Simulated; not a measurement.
**CH₂GaNO: one molecule under many settings**

How do the results and run time of CH₂GaNO respond when the settings are drawn wide?

Method: the settings change from run to run; program: unnamed code, Gaussian basis.

## 1. The molecule

The structure was relaxed beforehand with PBE0-D4 in a triple-zeta def2 set.

SMILES `N#C[O][GaH2]`, 6 atoms, charge 0, spin multiplicity 1.

Atoms are counted from 1 here; the program's logs count them from 0.

Bond lengths: N1–C2 1.158 Å, C2–O3 1.271 Å, O3–Ga4 1.846 Å, Ga4–H5 1.548 Å, Ga4–H6 1.545 Å. Angles: N1–C2–O3 178.8°, C2–O3–Ga4 123.7°, O3–Ga4–H5 113.3°, O3–Ga4–H6 108.8°, H5–Ga4–H6 137.9°.

As a file:

```xyz
6
CH2GaNO
N     1.6135   -2.0381    0.1991
C     0.8825   -1.1943    0.5058
O     0.0823   -0.2759    0.8678
Ga   -0.6966    0.9229   -0.3004
H    -0.2790    0.7011   -1.7739
H    -1.6027    1.8843    0.5016
```

## 2. r2SCAN/cc-pVDZ

This run has unrestricted orbitals, atoms shaken by 0.08 Å, rVV10 dispersion.

Input file in.yaml:

```yaml
crystal:
  periodic: [false, false, false]
  atoms:
    - {symbol: N, position_ang: [1.666378, -2.013437, 0.187228]}
    - {symbol: C, position_ang: [0.906321, -1.135870, 0.616903]}
    - {symbol: O, position_ang: [-0.012543, -0.201155, 0.881451]}
    - {symbol: Ga, position_ang: [-0.589109, 0.767207, -0.311301]}
    - {symbol: H, position_ang: [-0.390066, 0.772250, -1.572458]}
    - {symbol: H, position_ang: [-1.694236, 1.939057, 0.551544]}
basis:
  gaussian: {orbitals: cc-pVDZ}
magnetization: {spin_polarized: true, initial_magnetization: 0}
hamiltonian: {xc: {name: r2SCAN}, dispersion: rvv10}
output: {forces: true}
```

On the command line:

```bash
> dft run in.yaml --threads 2 --pin off --events-out ev --progress --plain --max-ram 4352MiB
```

The log of the run:

```text
Functional definition: r2SCAN+rVV10
  name "r2SCAN+rVV10"
  cite "Furness, Kaplan, Ning, Perdew & Sun, J. Phys. Chem. Lett. 11, 8208 (2020) doi:10.1021/acs.jpclett.0c02405"
  cite "Furness, Kaplan, Ning, Perdew & Sun, J. Phys. Chem. Lett. 11, 9248 (2020) doi:10.1021/acs.jpclett.0c03077"
  cite "Vydrov & Van Voorhis, J. Chem. Phys. 133, 244103 (2010) doi:10.1063/1.3521275"
  cite "Sabatini, Gorni & de Gironcoli, Phys. Rev. B 87, 041108(R) (2013) doi:10.1103/PhysRevB.87.041108"
  cite "Ning et al., Phys. Rev. B 106, 075422 (2022) doi:10.1103/PhysRevB.106.075422"
  parent "r2scan"
  parameter k0 = 0.174
  parameter k1 = 0.065
  parameter a1 = 4.9479
  exchange = r2scan_x(k0 = k0, k1 = k1, a1 = a1)
  correlation = r2scan_c + rvv10(11.95, 0.0093)
1007 factors; their error is unknown
mean field evaluation 1: about -56970.3771 eV, gradient 3.7e1 eV
mean field evaluation 2: about -56945.5322 eV, gradient 7.6e1 eV
mean field evaluation 4: about -56975.7685 eV, gradient 7.2e0 eV
mean field evaluation 8: about -56975.9357 eV, gradient 8.3e-2 eV
mean field evaluation 16: about -56975.9357 eV, gradient 1.9e-5 eV
mean field -56975.93574543 eV, -2093.8270189681 hartree, gradient 1.9e-5 eV, S^2 0.000000; 0 other end points of the search recorded, 0 dependent functions left out
the calculation of the forces begins
reference -56975.93575796 eV, -2093.8270194286 hartree; 27, 27 occupied and 52, 52 virtual orbitals, 1007 factors
Total energy: -56975.93575796 eV, -2093.8270194286 hartree
Atom 0 at     1.666378    -2.013437     0.187228 Å, force    -3.469862     4.198793     2.366308 eV/Å
Atom 1 at     0.906321    -1.135870     0.616903 Å, force     2.054900    -3.027546    -2.101974 eV/Å
Atom 2 at    -0.012543    -0.201155     0.881451 Å, force     4.096241    -5.430620     4.419782 eV/Å
Atom 3 at    -0.589109     0.767207    -0.311301 Å, force    -5.480328     6.000966     3.674746 eV/Å
Atom 4 at    -0.390066     0.772250    -1.572458 Å, force     1.410122    -0.253424    -7.281519 eV/Å
Atom 5 at    -1.694236     1.939057     0.551544 Å, force     1.388928    -1.488169    -1.077343 eV/Å
Dipole moment:    -0.357433     0.486530    -0.271678 e Å
```

Wall time 5 s (2 threads of Arm Neoverse V2, shared host).

Largest force 8.919 eV/Å, dipole 3.18 D, ⟨S²⟩ 0.000.

## 3. SPW92/aug-cc-pVDZ

Options: high accuracy, the search for lower states set to light.

Input file in.yaml:

```yaml
crystal:
  periodic: [false, false, false]
  atoms:
    - {symbol: N, position_ang: [1.613525, -2.038059, 0.199124]}
    - {symbol: C, position_ang: [0.882534, -1.194340, 0.505838]}
    - {symbol: O, position_ang: [0.082266, -0.275895, 0.867796]}
    - {symbol: Ga, position_ang: [-0.696644, 0.922925, -0.300423]}
    - {symbol: H, position_ang: [-0.278998, 0.701107, -1.773949]}
    - {symbol: H, position_ang: [-1.602703, 1.884272, 0.501614]}
basis:
  gaussian: {orbitals: aug-cc-pVDZ}
hamiltonian: {xc: {name: SPW92}}
accuracy: high
scf: {lower_state_search: light}
output: {forces: true}
```

The command is unchanged.

The log of the run:

```text
Functional definition: SPW92
  name "SPW92"
  cite "Dirac, Proc. Camb. Phil. Soc. 26, 376 (1930) doi:10.1017/S0305004100016108"
  cite "Slater, Phys. Rev. 81, 385 (1951) doi:10.1103/PhysRev.81.385"
  cite "Perdew & Wang, Phys. Rev. B 45, 13244 (1992) doi:10.1103/PhysRevB.45.13244"
  exchange = slater_x
  correlation = pw_c
2411 factors; integrals over basis functions are off by at most 3.6e-9 eV
mean field evaluation 1: about -56855.7843 eV, gradient 6.5e1 eV
mean field evaluation 2: about -56750.3421 eV, gradient 1.6e2 eV
mean field evaluation 4: about -56863.5980 eV, gradient 1.7e1 eV
mean field evaluation 8: about -56864.6419 eV, gradient 2.1e-1 eV
mean field evaluation 16: about -56864.6364 eV, gradient 1.5e-5 eV
mean field -56864.63644609 eV, -2089.7368451588 hartree, gradient 3.4e-8 eV, S^2 0.000000; 0 other end points of the search recorded, 0 dependent functions left out
the calculation of the forces begins
reference -56864.63645697 eV, -2089.7368455586 hartree; 27, 27 occupied and 96, 96 virtual orbitals, 2411 factors
Total energy: -56864.63645697 eV, -2089.7368455586 hartree
Atom 0 at     1.613525    -2.038059     0.199124 Å, force     1.381779    -1.600820    -0.550217 eV/Å
Atom 1 at     0.882534    -1.194340     0.505838 Å, force    -1.173281     1.372911     0.399143 eV/Å
Atom 2 at     0.082266    -0.275895     0.867796 Å, force    -0.205178     0.218244     0.178728 eV/Å
Atom 3 at    -0.696644     0.922925    -0.300423 Å, force    -0.050933     0.076380    -0.065966 eV/Å
Atom 4 at    -0.278998     0.701107    -1.773949 Å, force     0.050561    -0.057191    -0.027189 eV/Å
Atom 5 at    -1.602703     1.884272     0.501614 Å, force    -0.002948    -0.009525     0.065501 eV/Å
Dipole moment:    -0.724577     0.936610    -0.196161 e Å
```

It took 5.5 s on 2 threads of Arm Neoverse V2, shared host; peak memory 0.37 GiB.

Largest force 2.185 eV/Å, dipole 5.77 D.

## 4. RPA/cc-pVTZ-DK

Options: atoms shaken by 0.08 Å, a grid of angular degree 23, high accuracy, the search for lower states set to light.

Input file in.yaml:

```yaml
crystal:
  periodic: [false, false, false]
  atoms:
    - {symbol: N, position_ang: [1.633563, -2.115883, 0.192464]}
    - {symbol: C, position_ang: [0.998119, -1.049056, 0.494973]}
    - {symbol: O, position_ang: [0.140682, -0.332194, 1.005232]}
    - {symbol: Ga, position_ang: [-0.798406, 0.792600, -0.309246]}
    - {symbol: H, position_ang: [-0.379411, 0.659076, -1.838643]}
    - {symbol: H, position_ang: [-1.632033, 1.877893, 0.572935]}
basis:
  gaussian: {orbitals: cc-pVTZ-DK, final_grid: {core_spheres: 8, valence_spheres: 7, degree: 23}}
hamiltonian: {xc: {name: HF}}
correlation: {method: rpa}
accuracy: high
scf: {lower_state_search: light}
```

The command is unchanged.

The log of the run:

```text
Functional definition: HF
  name "HF"
  cite "Fock, Z. Phys. 61, 126 (1930) doi:10.1007/BF01340294"
  parent pbe
  exchange = exact_x
  correlation = 0
2676 factors; integrals over basis functions are off by at most 4.6e-9 eV
mean field evaluation 1: about -57429.2613 eV, gradient 4.0e1 eV
mean field evaluation 2: about -57429.4867 eV, gradient 4.1e1 eV
mean field evaluation 4: about -57433.3937 eV, gradient 5.9e0 eV
mean field evaluation 8: about -57433.5199 eV, gradient 7.2e-1 eV
mean field evaluation 16: about -57433.5243 eV, gradient 1.3e-8 eV
mean field -57433.52429229 eV, -2110.6430879008 hartree, gradient 2.6e-8 eV, S^2 0.000000; 0 other end points of the search recorded, 0 dependent functions left out; unrestricted orbitals would lower it
12 core orbitals not correlated: weight in the atoms' cores, before any rotation towards them, 1.000 or more for the frozen orbitals, at most 0.000 for the correlated occupied ones
reference -57433.52429229 eV, -2110.6430879008 hartree; 15, 15 occupied and 134, 134 virtual orbitals, 2676 factors
Total energy: -57456.15988133 eV, -2111.4749304548 hartree
Relativity: scalar
```

Run time: 10 s. Hardware: 2 threads of Arm Neoverse V2, shared host; peak memory 0.71 GiB.

## 5. SPW92/x2c-TZVPPall

Set apart from the defaults: relativity set to none.

Input file in.yaml:

```yaml
crystal:
  periodic: [false, false, false]
  atoms:
    - {symbol: N, position_ang: [1.613525, -2.038059, 0.199124]}
    - {symbol: C, position_ang: [0.882534, -1.194340, 0.505838]}
    - {symbol: O, position_ang: [0.082266, -0.275895, 0.867796]}
    - {symbol: Ga, position_ang: [-0.696644, 0.922925, -0.300423]}
    - {symbol: H, position_ang: [-0.278998, 0.701107, -1.773949]}
    - {symbol: H, position_ang: [-1.602703, 1.884272, 0.501614]}
basis:
  gaussian: {orbitals: x2c-TZVPPall}
hamiltonian: {xc: {name: SPW92}, pseudopotentials: {relativity: none}}
output: {forces: true}
```

Same command.

The log of the run:

```text
Functional definition: SPW92
  name "SPW92"
  cite "Dirac, Proc. Camb. Phil. Soc. 26, 376 (1930) doi:10.1017/S0305004100016108"
  cite "Slater, Phys. Rev. 81, 385 (1951) doi:10.1103/PhysRev.81.385"
  cite "Perdew & Wang, Phys. Rev. B 45, 13244 (1992) doi:10.1103/PhysRevB.45.13244"
  exchange = slater_x
  correlation = pw_c
966 factors; their error is unknown
mean field evaluation 1: about -56639.0627 eV, gradient 7.8e1 eV
mean field evaluation 2: about -56525.6045 eV, gradient 1.8e2 eV
mean field evaluation 4: about -56647.4404 eV, gradient 2.1e1 eV
mean field evaluation 8: about -56648.8963 eV, gradient 4.6e-1 eV
mean field evaluation 16: about -56648.8800 eV, gradient 4.0e-3 eV
mean field -56648.87996107 eV, -2081.8079405795 hartree, gradient 3.8e-5 eV, S^2 0.000000; 0 other end points of the search recorded, 0 dependent functions left out
the calculation of the forces begins
reference -56648.87999559 eV, -2081.8079418481 hartree; 27, 27 occupied and 142, 142 virtual orbitals, 966 factors
WARN: the results are in doubt because the basis set is contracted for relativity, which is off
Total energy: -56648.87999559 eV, -2081.8079418481 hartree
Atom 0 at     1.613525    -2.038059     0.199124 Å, force     0.552901    -0.643399    -0.206016 eV/Å
Atom 1 at     0.882534    -1.194340     0.505838 Å, force    -0.618450     0.727129     0.193244 eV/Å
Atom 2 at     0.082266    -0.275895     0.867796 Å, force    -0.165387     0.272036    -0.335308 eV/Å
Atom 3 at    -0.696644     0.922925    -0.300423 Å, force     0.117922    -0.189153     0.215560 eV/Å
Atom 4 at    -0.278998     0.701107    -1.773949 Å, force    -0.092938     0.048658     0.331268 eV/Å
Atom 5 at    -1.602703     1.884272     0.501614 Å, force     0.205952    -0.215270    -0.198747 eV/Å
Dipole moment:    -0.716469     0.926103    -0.193843 e Å
In doubt: the basis set is contracted for relativity, which is off
```

Run time: 1.2 s. Hardware: 2 threads of Arm Neoverse V2, shared host.

Largest force 0.974 eV/Å, dipole 5.70 D. The log holds a warning on this run.

## 6. LC-wPBE/def2-TZVP

Options: coordinates scaled by 0.96.

Input file in.yaml:

```yaml
crystal:
  periodic: [false, false, false]
  atoms:
    - {symbol: N, position_ang: [1.548984, -1.956537, 0.191159]}
    - {symbol: C, position_ang: [0.847232, -1.146567, 0.485604]}
    - {symbol: O, position_ang: [0.078975, -0.264859, 0.833084]}
    - {symbol: Ga, position_ang: [-0.668778, 0.886008, -0.288406]}
    - {symbol: H, position_ang: [-0.267838, 0.673063, -1.702991]}
    - {symbol: H, position_ang: [-1.538595, 1.808901, 0.481549]}
basis:
  gaussian: {orbitals: def2-TZVP}
hamiltonian: {xc: {name: LC-wPBE}}
```

Launched as before.

The log of the run:

```text
Functional definition: LC-wPBE
  name "LC-wPBE"
  cite "Vydrov & Scuseria, J. Chem. Phys. 125, 234109 (2006) doi:10.1063/1.2409292"
  cite "Heyd & Scuseria, J. Chem. Phys. 120, 7274 (2004) doi:10.1063/1.1668634"
  cite "Ernzerhof & Perdew, J. Chem. Phys. 109, 3313 (1998) doi:10.1063/1.476928"
  cite "Perdew, Burke & Ernzerhof, Phys. Rev. Lett. 77, 3865 (1996) doi:10.1103/PhysRevLett.77.3865"
  parent pbe
  parameter omega = 0.4/bohr
  exchange = pbe_x_sr(omega) + exact_x_lr(omega)
  correlation = pbe_c
942 factors; their error is unknown
275 factors; integrals over basis functions are off by at most 2.0e-5 eV
mean field evaluation 1: about -56969.6493 eV, gradient 6.0e1 eV
mean field evaluation 2: about -56969.5191 eV, gradient 6.4e1 eV
mean field evaluation 4: about -56975.5514 eV, gradient 3.5e0 eV
mean field evaluation 8: about -56975.5727 eV, gradient 1.4e-1 eV
mean field evaluation 16: about -56975.5573 eV, gradient 3.1e-5 eV
mean field -56975.55727329 eV, -2093.8131103734 hartree, gradient 3.1e-5 eV, S^2 0.000000; 0 other end points of the search recorded, 0 dependent functions left out
reference -56975.55727329 eV, -2093.8131103737 hartree; 27, 27 occupied and 126, 126 virtual orbitals, 942 factors
Total energy: -56975.55727329 eV, -2093.8131103737 hartree
```

It took 1.8 s on 2 threads of Arm Neoverse V2, shared host.

(Continued in part 2 of 2.)
